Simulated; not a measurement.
# SnO₂: energy over volume and cell shape

Aim: map the energy of SnO₂ (Pbcn, No. 60; 12 atoms in the cell) over two coordinates, and find its wells, ridges and stiffness.

Program: an electronic-structure code. Level of theory: DFT PBE, scalar-relativistic, plane waves, PAW. These are calculated values, not measurements.

17 further runs of the same task are left out: 17 set aside as unsound or not needed.

## Step 1: The starting structure

The structure is orthorhombic, space group Pbcn (No. 60). Conventional cell: a = 4.735 Å, b = 5.751 Å, c = 5.247 Å, α = 90.00°, β = 90.00°, γ = 90.00°. Sn (site symmetry 2) is surrounded by 6 O at 2.04 to 2.11 Å. O (site symmetry 1) has 3 Sn at 2.04 to 2.11 Å as nearest neighbours.

As a file:

```
CELL_PARAMETERS angstrom
4.73515 0.00000 0.00000
0.00000 5.75091 0.00000
0.00000 0.00000 5.24711
ATOMIC_POSITIONS crystal
Sn 0.50000 0.66545 0.75000
Sn 0.00000 0.83455 0.25000
Sn 0.50000 0.33455 0.25000
Sn 0.00000 0.16545 0.75000
O 0.73031 0.60712 0.07860
O 0.23031 0.89288 0.92140
O 0.76969 0.89288 0.57860
O 0.26969 0.60712 0.42140
O 0.73031 0.39288 0.57860
O 0.23031 0.10712 0.42140
O 0.76969 0.10712 0.07860
O 0.26969 0.39288 0.92140
```

Source of the structure: the Materials Project (structure only).

## Step 2: Probe: one point at the start

The input, input.yaml:

```yaml
crystal:
  lattice:
    - [4.73514617, 0.0, 0.0]
    - [0.0, 5.75091223, 0.0]
    - [0.0, 0.0, 5.24711425]
  atoms:
    - { symbol: Sn, position: [0.5, 0.66544775, 0.75] }
    - { symbol: Sn, position: [0.0, 0.83455225, 0.25] }
    - { symbol: Sn, position: [0.5, 0.33455225, 0.25] }
    - { symbol: Sn, position: [0.0, 0.16544775, 0.75] }
    - { symbol: O, position: [0.73030504, 0.60712347, 0.07860358] }
    - { symbol: O, position: [0.23030504, 0.89287653, 0.92139642] }
    - { symbol: O, position: [0.76969496, 0.89287653, 0.57860358] }
    - { symbol: O, position: [0.26969496, 0.60712347, 0.42139642] }
    - { symbol: O, position: [0.73030504, 0.39287653, 0.57860358] }
    - { symbol: O, position: [0.23030504, 0.10712347, 0.42139642] }
    - { symbol: O, position: [0.76969496, 0.10712347, 0.07860358] }
    - { symbol: O, position: [0.26969496, 0.39287653, 0.92139642] }
basis:
  ecutwfc: 520.0
kpoints:
  mp_grid: { grid: [4, 4, 4] }
hamiltonian:
  xc: pbe
  pseudopotentials: { kind: paw, paw: { folder: soft_1 } }
scf:
  occupations: { method: gaussian, width: 0.1 }
output:
  forces: true
  stress: true
  eigenvalues: true
```

Started as:

```bash
dft run input.yaml --threads 4 --pin off --max-ram 8192MiB --backend cpu --events-out ev --progress --plain --runs-dir out
```

Log:

```text
[... 34 lines left out ...]
SCF 1 converged in 8 iterations: F = -28636.000561 eV  dr2 = 1.23e-8
SCF converged after 8 iterations
Free energy (F): -28636.000561 eV
Harris-Foulkes:  -28636.000561 eV  (|F-HF|=1.38e-8)
Internal energy: -28636.000561 eV  (E = F + TS)
E sigma→0 (E₀):  -28636.000561 eV
Fermi energy:    9.961746 eV
--- Per-component energies (eV) ---
  E_band       = -217.919305
  E_kinetic    = 2035.755302
  E_local      = -6198.716284  (includes V_loc(G=0)·N_el)
  E_nonlocal   = 1003.032746
  E_hartree    = 2829.753029
  E_xc         = -1072.129122
  E_vxc        = -1048.535077  (∫ρ·V_xc dr)
  E_paw        = -18800.858462  (= ΣΔE_a)
  E_vpaw       = -1668.964421  (= ΣTr[D̂ρ^β])
  E_aug_tail   = 0.002076  (compensation charges beyond the density's cutoff)
  E_ewald      = -8432.839844
  E_smearing   = -0.000000  (= −TS)
  E_closure    = 0.000000  (closes the sum)
  Σ components = -28636.000561   (vs F -28636.000561, Δ=0.00e0)
--- Forces (eV/Å), atoms counted from 1 ---
  atom   1  Sn     0.00000000     0.04213759     0.00000000
  atom   2  Sn     0.00000000    -0.04213759     0.00000000
  atom   3  Sn     0.00000000    -0.04213759     0.00000000
  atom   4  Sn     0.00000000     0.04213759     0.00000000
  atom   5  O      0.05662814    -0.06198326    -0.02295743
  atom   6  O      0.05662814     0.06198326     0.02295743
  atom   7  O     -0.05662814     0.06198326    -0.02295743
  atom   8  O     -0.05662814    -0.06198326     0.02295743
  atom   9  O      0.05662814     0.06198326    -0.02295743
  atom  10  O      0.05662814    -0.06198326     0.02295743
  atom  11  O     -0.05662814    -0.06198326    -0.02295743
  atom  12  O     -0.05662814     0.06198326     0.02295743
  max |Σ_I F_I| component: 1.39e-17 eV/Å
--- Stress (GPa, compression-positive) ---
        6.660346       0.000000       0.000000
        0.000000       6.938143       0.000000
        0.000000       0.000000       7.214777
  P = ⅓ Tr σ = 6.9378 GPa (69.378 kbar)
--- Band table (eV; the first three rows and the last of 27) ---
  k-point 0: bands = ["-11.3752", "-11.2372", "-11.1567", "-10.8638", "-10.7398", "-10.5755", "-10.4755", "-10.4610", "-10.4275", "-10.3862", "-10.3674", "-10.3609", "-10.3306", "-10.3239", "-10.2907", "-10.2791", "-10.2738", "-10.2682", "-10.2603", "-10.2414", "-9.3597", "-7.7098", "-7.4641", "-7.3521", "-7.1138", "-5.9726", "-5.9165", "-5.7411", "1.5453", "2.5613", "2.7445", "4.2328", "4.6288", "4.9424", "5.2114", "6.4153", "6.4293", "6.4313", "6.5726", "7.1077", "7.2771", "7.2896", "7.9225", "7.9472", "8.1927", "8.4009", "8.6802", "8.6922", "8.7088", "9.1322", "9.1672", "9.2715", "10.6514", "15.4626", "15.5361", "16.1265", "16.3315", "17.2125", "17.9578", "19.3484"]
  k-point 1: bands = ["-11.3170", "-11.2874", "-11.2726", "-10.6698", "-10.6388", "-10.6021", "-10.5602", "-10.4755", "-10.4298", "-10.3886", "-10.3738", "-10.3724", "-10.3438", "-10.3335", "-10.3258", "-10.2815", "-10.2579", "-10.2564", "-10.2519", "-10.2511", "-9.1752", "-8.0282", "-7.4354", "-7.2844", "-7.1517", "-5.9344", "-5.8639", "-5.8446", "1.6675", "2.4370", "3.0676", "4.5096", "5.0341", "5.0726", "5.0820", "5.5660", "5.8546", "6.2460", "6.2619", "7.2309", "7.3258", "7.8641", "7.9711", "8.0494", "8.1470", "8.2631", "8.6368", "8.6567", "8.7167", "9.1256", "9.1483", "9.1694", "11.9028", "15.0900", "15.4457", "15.9745", "16.9622", "17.2496", "17.3199", "18.1910"]
  k-point 2: bands = ["-11.3704", "-11.3704", "-10.9912", "-10.9912", "-10.5192", "-10.5192", "-10.4715", "-10.4715", "-10.4337", "-10.4337", "-10.3821", "-10.3821", "-10.3451", "-10.3451", "-10.3079", "-10.3079", "-10.2668", "-10.2668", "-10.2487", "-10.2487", "-8.6624", "-8.6624", "-7.4763", "-7.4763", "-6.4937", "-6.4937", "-5.7766", "-5.7766", "1.9933", "1.9933", "4.4317", "4.4317", "4.7320", "4.7320", "5.4314", "5.4314", "5.4683", "5.4683", "6.5979", "6.5979", "7.3970", "7.3970", "8.2190", "8.2190", "8.5303", "8.5303", "8.5657", "8.5657", "9.0525", "9.0525", "9.1177", "9.1177", "13.7298", "13.7298", "15.5033", "15.5033", "17.0866", "17.0866", "17.9531", "17.9531"]
  k-point 26: bands = ["-11.1822", "-11.1822", "-11.1822", "-11.1822", "-10.6105", "-10.6105", "-10.6105", "-10.6105", "-10.4098", "-10.4098", "-10.4098", "-10.4098", "-10.2922", "-10.2922", "-10.2922", "-10.2922", "-10.2585", "-10.2585", "-10.2585", "-10.2585", "-7.6476", "-7.6476", "-7.6476", "-7.6476", "-6.6053", "-6.6053", "-6.6053", "-6.6053", "3.1842", "3.1842", "3.1842", "3.1842", "5.4240", "5.4240", "5.4240", "5.4240", "6.0786", "6.0786", "6.0786", "6.0786", "7.7562", "7.7562", "7.7562", "7.7562", "8.2569", "8.2569", "8.2569", "8.2569", "8.9301", "8.9301", "8.9301", "8.9301", "14.7226", "14.7226", "14.7226", "14.7226", "17.9685", "17.9685", "17.9685", "17.9685"]
```


From the probe: pressure 6.9 GPa, largest force 0.09 eV/Å, gap on this mesh 1.38 eV. The gap decides the next run's mesh: 6×6×6 points and a smearing of 0.02 eV.

(Continued in part 2 of 4.)

Run times: 13 timed runs behind this (inputs of 12 atoms) took 3.4 s to 13 min of wall time each (median 9.7 s), on 4 threads of Arm Neoverse N1 or Intel Xeon Platinum 8488C (Sapphire Rapids). For example: PBE single point (10 runs), 3.4 to 14 s each; PBE cell relaxation, 50 s. The times give a sense of scale, and aren't a controlled comparison. The hosts were shared with other jobs. The program was a development build.
